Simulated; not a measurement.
# CH₃Cl₂MoNO: one molecule under many settings, part 2 of 2

Gaussian basis; the settings change from run to run. Earlier steps stand in the parts before.

**6. B97M-V/def2-TZVPP**

This run has charge -1, multiplicity 2.

in.yaml

```yaml
crystal:
  periodic: [false, false, false]
  atoms:
    - {symbol: C, position_ang: [0.917238, -1.292312, -0.139602]}
    - {symbol: N, position_ang: [0.450323, 0.036117, 0.015171]}
    - {symbol: Mo, position_ang: [-0.838910, 1.156764, 0.121762]}
    - {symbol: O, position_ang: [-2.237218, 0.261559, -0.026402]}
    - {symbol: Cl, position_ang: [-0.631258, 2.593779, -1.616609]}
    - {symbol: Cl, position_ang: [-0.728725, 2.120774, 2.168378]}
    - {symbol: H, position_ang: [0.084079, -1.995711, -0.248553]}
    - {symbol: H, position_ang: [1.558359, -1.353544, -1.024493]}
    - {symbol: H, position_ang: [1.514610, -1.573825, 0.733149]}
basis:
  gaussian: {orbitals: def2-TZVPP}
total_charge: -1
magnetization: {spin_polarized: true, initial_magnetization: 1}
hamiltonian: {xc: {name: B97M-V}}
output: {forces: true}
```

The run is started by

```sh
> dft run in.yaml --threads 4 --pin off --events-out ev --progress --plain --max-ram 11315MiB
```

What it wrote:

```text
Functional definition: B97M-V
  name "B97M-V"
  cite "Mardirossian & Head-Gordon, J. Chem. Phys. 142, 074111 (2015) doi:10.1063/1.4907719"
  cite "Becke, J. Chem. Phys. 107, 8554 (1997) doi:10.1063/1.475007"
  cite "Vydrov & Van Voorhis, J. Chem. Phys. 133, 244103 (2010) doi:10.1063/1.3521275"
  # Of w^i u^j: cxij and so on, Table III.
  parameter cx00 = 1.000
  parameter cx01 = 1.308
  parameter cx02 = 1.901
  parameter cx10 = 0.416
  parameter cx11 = 3.070
  parameter css00 = 1.000
  parameter css02 = -1.855
  parameter css10 = -5.668
  parameter css32 = -20.497
  parameter css42 = -20.364
  parameter cos00 = 1.000
  parameter cos01 = 1.573
  parameter cos03 = -6.298
  parameter cos10 = 2.535
  parameter cos32 = -6.427
  parameter b = 6.0
  parameter c = 0.01
  gx(w, u) = cx00 + cx01*u + cx02*u^2 + (cx10 + cx11*u)*w
  gss(w, u) = css00 + css02*u^2 + css10*w + (css32*w^3 + css42*w^4)*u^2
  gos(w, u) = cos00 + cos01*u + cos03*u^3 + cos10*w + cos32*w^3*u^2
  exchange = spin_sum(e_x_unif_s*gx(b97_w, b97_u_x))
  correlation = spin_sum(e_c_pw_mod_same_spin*gss(b97_w, b97_u_same))
      + integral(e_c_pw_mod_opposite_spin*gos(b97_w_opposite, b97_u_opposite)) + vv10(b, c)
1550 factors; their error is unknown
mean field evaluation 1: about -31512.8589 eV, gradient 5.8e1 eV
mean field evaluation 2: about -31299.6390 eV, gradient 2.2e2 eV
mean field evaluation 4: about -31519.3398 eV, gradient 4.2e1 eV
mean field evaluation 8: about -31526.1780 eV, gradient 3.3e-1 eV
mean field evaluation 16: about -31526.1552 eV, gradient 2.8e-3 eV
mean field evaluation 32: about -31526.1552 eV, gradient 3.6e-5 eV
mean field -31526.15515088 eV, -1158.5648325992 hartree, gradient 3.6e-5 eV, S^2 0.755038; 7 other end points of the search recorded, 0 dependent functions left out
the calculation of the forces begins
reference -31526.15525023 eV, -1158.5648362505 hartree; 37, 36 occupied and 238, 239 virtual orbitals, 1550 factors
Total energy: -31526.15525023 eV, -1158.5648362505 hartree
Atom 0 at     0.917238    -1.292312    -0.139602 Å, force    -0.178145     0.696687     0.082745 eV/Å
Atom 1 at     0.450323     0.036117     0.015171 Å, force     2.795944    -1.386891    -0.102562 eV/Å
Atom 2 at    -0.838910     1.156764     0.121762 Å, force    -0.033085    -0.660456    -0.082131 eV/Å
Atom 3 at    -2.237218     0.261559    -0.026402 Å, force    -2.976396    -0.754230    -0.171485 eV/Å
Atom 4 at    -0.631258     2.593779    -1.616609 Å, force     0.156052     1.543792    -1.321356 eV/Å
Atom 5 at    -0.728725     2.120774     2.168378 Å, force     0.078540     1.170657     1.666571 eV/Å
Atom 6 at     0.084079    -1.995711    -0.248553 Å, force     0.122829    -0.205692    -0.022536 eV/Å
Atom 7 at     1.558359    -1.353544    -1.024493 Å, force     0.015537    -0.209863     0.039534 eV/Å
Atom 8 at     1.514610    -1.573825     0.733149 Å, force     0.018725    -0.194004    -0.088780 eV/Å
Dipole moment:     0.278970    -0.349711    -0.036673 e Å
```

Wall time 36 s (4 threads of Intel Xeon Platinum 8488C, shared host); peak memory 0.89 GiB.

Largest force 3.123 eV/Å, ⟨S²⟩ 0.755.

**7. r2SCAN50/cc-pVTZ-DK**

Set apart from the defaults: atoms shaken by 0.03 Å, D4 dispersion, high accuracy, the search for lower states set to full.

in.yaml

```yaml
crystal:
  periodic: [false, false, false]
  atoms:
    - {symbol: C, position_ang: [0.949388, -1.313965, -0.148625]}
    - {symbol: N, position_ang: [0.457658, 0.048058, 0.034263]}
    - {symbol: Mo, position_ang: [-0.844311, 1.142359, 0.131629]}
    - {symbol: O, position_ang: [-2.214520, 0.250625, -0.024893]}
    - {symbol: Cl, position_ang: [-0.633146, 2.578058, -1.618980]}
    - {symbol: Cl, position_ang: [-0.707175, 2.106205, 2.129046]}
    - {symbol: H, position_ang: [0.064125, -1.996257, -0.233499]}
    - {symbol: H, position_ang: [1.528395, -1.325053, -1.064349]}
    - {symbol: H, position_ang: [1.499602, -1.594914, 0.716750]}
basis:
  gaussian: {orbitals: cc-pVTZ-DK}
hamiltonian: {xc: {name: r2SCAN50}, dispersion: d4}
accuracy: high
scf: {lower_state_search: full}
output: {forces: true}
```

Same command.

What it wrote:

```text
Functional definition: r2SCAN50
  name "r2SCAN50"
  cite "Bursch, Neugebauer, Ehlert & Grimme, J. Chem. Phys. 156, 134105 (2022) doi:10.1063/5.0086040"
  cite "Furness, Kaplan, Ning, Perdew & Sun, J. Phys. Chem. Lett. 11, 8208 (2020) doi:10.1021/acs.jpclett.0c02405"
  cite "Furness, Kaplan, Ning, Perdew & Sun, J. Phys. Chem. Lett. 11, 9248 (2020) doi:10.1021/acs.jpclett.0c03077"
  parent r2scan
  parameter a = 0.5
  parameter k0 = 0.174
  parameter k1 = 0.065
  parameter a1 = 4.9479
  exchange = (1 - a)*r2scan_x(k0 = k0, k1 = k1, a1 = a1) + a*exact_x
  correlation = r2scan_c
4773 factors; integrals over basis functions are off by at most 4.8e-9 eV
mean field evaluation 1: about -139898.7561 eV, gradient 7.9e1 eV
mean field evaluation 2: about -139898.9068 eV, gradient 7.9e1 eV
mean field evaluation 4: about -139909.3814 eV, gradient 1.7e1 eV
mean field evaluation 8: about -139909.9461 eV, gradient 1.2e0 eV
mean field evaluation 16: about -139909.9536 eV, gradient 6.1e-3 eV
mean field evaluation 32: about -139909.9536 eV, gradient 7.2e-8 eV
mean field evaluation 64: about -139909.9536 eV, gradient 4.1e-6 eV
mean field evaluation 96: about -139909.9536 eV, gradient 3.7e-5 eV
mean field evaluation 128: about -139909.9536 eV, gradient 2.6e-4 eV
mean field -139909.95359088 eV, -5141.5959600920 hartree, gradient 7.2e-8 eV, S^2 0.000000; 3 other end points of the search recorded, 0 dependent functions left out
the calculation of the forces begins
reference -139909.95359196 eV, -5141.5959601320 hartree; 50, 50 occupied and 227, 227 virtual orbitals, 4773 factors
Total energy: -139910.05658494 eV, -5141.5997450542 hartree
Relativity: scalar
Atom 0 at     0.949388    -1.313965    -0.148625 Å, force    -2.233713     0.846064    -0.405257 eV/Å
Atom 1 at     0.457658     0.048058     0.034263 Å, force    -0.234859    -0.535236    -0.093171 eV/Å
Atom 2 at    -0.844311     1.142359     0.131629 Å, force     0.812650    -0.812031    -0.887418 eV/Å
Atom 3 at    -2.214520     0.250625    -0.024893 Å, force     0.033771     0.010173     0.065620 eV/Å
Atom 4 at    -0.633146     2.578058    -1.618980 Å, force    -0.040621    -0.103564     0.178292 eV/Å
Atom 5 at    -0.707175     2.106205     2.129046 Å, force    -0.042998     0.324568     0.627732 eV/Å
Atom 6 at     0.064125    -1.996257    -0.233499 Å, force     0.957535     0.601063    -0.068823 eV/Å
Atom 7 at     1.528395    -1.325053    -1.064349 Å, force     0.124007    -0.197036     0.225228 eV/Å
Atom 8 at     1.499602    -1.594914     0.716750 Å, force     0.624228    -0.134000     0.357797 eV/Å
Dipole moment:     0.417352    -0.513937     0.004702 e Å
```

It took 1.7 min on 4 threads of Intel Xeon Platinum 8488C, shared host; peak memory 2.8 GiB.

Largest force 2.423 eV/Å, dipole 3.18 D.

**8. SVWN5/STO-3G**

Options: coordinates scaled by 1.12, high accuracy.

in.yaml

```yaml
crystal:
  periodic: [false, false, false]
  atoms:
    - {symbol: C, position_ang: [1.027307, -1.447389, -0.156354]}
    - {symbol: N, position_ang: [0.504362, 0.040451, 0.016992]}
    - {symbol: Mo, position_ang: [-0.939579, 1.295576, 0.136374]}
    - {symbol: O, position_ang: [-2.505684, 0.292946, -0.029570]}
    - {symbol: Cl, position_ang: [-0.707009, 2.905033, -1.810603]}
    - {symbol: Cl, position_ang: [-0.816172, 2.375267, 2.428583]}
    - {symbol: H, position_ang: [0.094168, -2.235196, -0.278379]}
    - {symbol: H, position_ang: [1.745362, -1.515969, -1.147432]}
    - {symbol: H, position_ang: [1.696364, -1.762684, 0.821127]}
basis:
  gaussian: {orbitals: STO-3G}
hamiltonian: {xc: {name: SVWN5}}
accuracy: high
```

The command is unchanged.

What it wrote:

```text
Functional definition: SVWN5
  name "SVWN5"
  cite "Dirac, Proc. Camb. Phil. Soc. 26, 376 (1930) doi:10.1017/S0305004100016108"
  cite "Slater, Phys. Rev. 81, 385 (1951) doi:10.1103/PhysRev.81.385"
  cite "Vosko, Wilk & Nusair, Can. J. Phys. 58, 1200 (1980) doi:10.1139/p80-159"
  exchange = slater_x
  correlation = vwn5_c
1302 factors; integrals over basis functions are off by at most 3.3e-8 eV
mean field evaluation 1: about -136224.2971 eV, gradient 9.0e1 eV
mean field evaluation 2: about -135902.6168 eV, gradient 2.3e2 eV
mean field evaluation 4: about -136221.9613 eV, gradient 9.4e1 eV
mean field evaluation 8: about -136247.0420 eV, gradient 3.2e-1 eV
mean field -136247.04286751 eV, -5006.9864738185 hartree, gradient 4.8e-8 eV, S^2 0.000000; 0 other end points of the search recorded, 0 dependent functions left out
reference -136247.04287025 eV, -5006.9864739191 hartree; 50, 50 occupied and 13, 13 virtual orbitals, 1302 factors
Total energy: -136247.04287025 eV, -5006.9864739191 hartree
```

It took 1.7 s on 4 threads of Intel Xeon Platinum 8488C, shared host.

**9. wB97X/STO-3G**

This run has the search for lower states set to full.

in.yaml

```yaml
crystal:
  periodic: [false, false, false]
  atoms:
    - {symbol: C, position_ang: [0.917238, -1.292312, -0.139602]}
    - {symbol: N, position_ang: [0.450323, 0.036117, 0.015171]}
    - {symbol: Mo, position_ang: [-0.838910, 1.156764, 0.121762]}
    - {symbol: O, position_ang: [-2.237218, 0.261559, -0.026402]}
    - {symbol: Cl, position_ang: [-0.631258, 2.593779, -1.616609]}
    - {symbol: Cl, position_ang: [-0.728725, 2.120774, 2.168378]}
    - {symbol: H, position_ang: [0.084079, -1.995711, -0.248553]}
    - {symbol: H, position_ang: [1.558359, -1.353544, -1.024493]}
    - {symbol: H, position_ang: [1.514610, -1.573825, 0.733149]}
basis:
  gaussian: {orbitals: STO-3G}
hamiltonian: {xc: {name: wB97X}}
scf: {lower_state_search: full}
output: {forces: true}
```

Launched as before.

What it wrote:

```text
Functional definition: wB97X
  name "wB97X"
  cite "Chai & Head-Gordon, J. Chem. Phys. 128, 084106 (2008) doi:10.1063/1.2834918"
  cite "Becke, J. Chem. Phys. 107, 8554 (1997) doi:10.1063/1.475007"
  parameter omega = 0.3/bohr
  parameter cx = 0.157706
  parameter cx1 = 0.726479
  parameter cx2 = 1.04760
  parameter cx3 = -5.70635
  parameter cx4 = 13.2794
  parameter css1 = -4.33879
  parameter css2 = 18.2308
  parameter css3 = -31.7430
  parameter css4 = 17.2901
  parameter cos1 = 2.37031
  parameter cos2 = -11.3995
  parameter cos3 = 6.58405
  parameter cos4 = -3.78132
  # The coefficients of nought are those of the uniform gas.
  exchange = spin_sum(e_x_unif_sr(omega)*poly(b97_u_x, 1 - cx, cx1, cx2, cx3, cx4)) + cx*exact_x_sr(omega)
      + exact_x_lr(omega)
  correlation = spin_sum(e_c_pw_same_spin*poly(b97_u_same, 1, css1, css2, css3, css4))
      + integral(e_c_pw_opposite_spin*poly(b97_u_opposite, 1, cos1, cos2, cos3, cos4))
788 factors; integrals over basis functions are off by at most 3.5e-4 eV
201 factors; integrals over basis functions are off by at most 1.1e-6 eV
mean field evaluation 1: about -136482.3850 eV, gradient 7.2e1 eV
mean field evaluation 2: about -136482.3377 eV, gradient 7.2e1 eV
mean field evaluation 4: about -136495.7276 eV, gradient 1.8e1 eV
mean field evaluation 8: about -136496.6877 eV, gradient 1.2e-1 eV
mean field evaluation 16: about -136496.6845 eV, gradient 8.2e-5 eV
mean field evaluation 32: about -136369.4927 eV, gradient 1.9e2 eV
mean field evaluation 64: about -136496.6845 eV, gradient 7.1e-3 eV
mean field -136496.68445002 eV, -5016.1606327624 hartree, gradient 8.1e-5 eV, S^2 0.000000; 3 other end points of the search recorded, 0 dependent functions left out
the calculation of the forces begins
reference -136496.68443019 eV, -5016.1606320337 hartree; 50, 50 occupied and 13, 13 virtual orbitals, 788 factors
Total energy: -136496.68443019 eV, -5016.1606320337 hartree
Atom 0 at     0.917238    -1.292312    -0.139602 Å, force     0.667105    -1.955550    -0.228334 eV/Å
Atom 1 at     0.450323     0.036117     0.015171 Å, force    -2.573301     3.898114     0.419785 eV/Å
Atom 2 at    -0.838910     1.156764     0.121762 Å, force    -0.319288    -2.119366    -0.271699 eV/Å
Atom 3 at    -2.237218     0.261559    -0.026402 Å, force     2.236772     1.387884     0.231749 eV/Å
Atom 4 at    -0.631258     2.593779    -1.616609 Å, force    -0.140221    -0.278720     0.338776 eV/Å
Atom 5 at    -0.728725     2.120774     2.168378 Å, force    -0.122133    -0.185779    -0.403708 eV/Å
Atom 6 at     0.084079    -1.995711    -0.248553 Å, force    -0.240922    -0.412964    -0.057437 eV/Å
Atom 7 at     1.558359    -1.353544    -1.024493 Å, force     0.255179    -0.120993    -0.379906 eV/Å
Atom 8 at     1.514610    -1.573825     0.733149 Å, force     0.236809    -0.212626     0.350773 eV/Å
Dipole moment:     0.120117    -0.812062    -0.098581 e Å
```

Wall time 4.9 s (4 threads of Intel Xeon Platinum 8488C, shared host).

Largest force 4.690 eV/Å, dipole 3.97 D.

**10. The runs in one table**

```
              level  charge  multiplicity  geometry  functions  energy (eV)     time
    B3LYP5/def2-SVP       0             1    shaken        124   -31506.428    1.9 s
   SPW92/def2-mTZVP       0             1   relaxed        148   -31411.061   0.95 s
B97M-V/ANO-RCC-VTZP       0             1    shaken        268  -139887.933  5.9 min
rPW86-PBE/def2-SVPD       0             1    shaken        175   -31546.074    4.9 s
  B97M-V/def2-TZVPP      -1             2   relaxed        275   -31526.155     36 s
r2SCAN50/cc-pVTZ-DK       0             1    shaken        277  -139910.057  1.7 min
       SVWN5/STO-3G       0             1    scaled         63  -136247.043    1.7 s
       wB97X/STO-3G       0             1   relaxed         63  -136496.684    4.9 s
```

**11. Summary of results**

What follows sums up all 2 parts.

| quantity | value |
| --- | --- |
| runs | 8 |
| quickest | SPW92/def2-mTZVP, 0.95 s |
| slowest | B97M-V/ANO-RCC-VTZP, 5.9 min |
| spread of total energies, same state and geometry | 105085.6 eV |
| dipole, same state and geometry | 3.26 to 3.97 D |

What this shows: Run time spans a factor of 374, from SPW92/def2-mTZVP to B97M-V/ANO-RCC-VTZP. The jobs differ in tasks and options as well as level. The totals spread over 105086 eV; they can't be compared across methods or bases. At the PBE0-D4/def2-TZVP geometry and in the same state, the sound runs without point charges leave forces up to 4.69 eV/Å (wB97X/STO-3G), against 9.7 eV/Å where the atoms were moved.
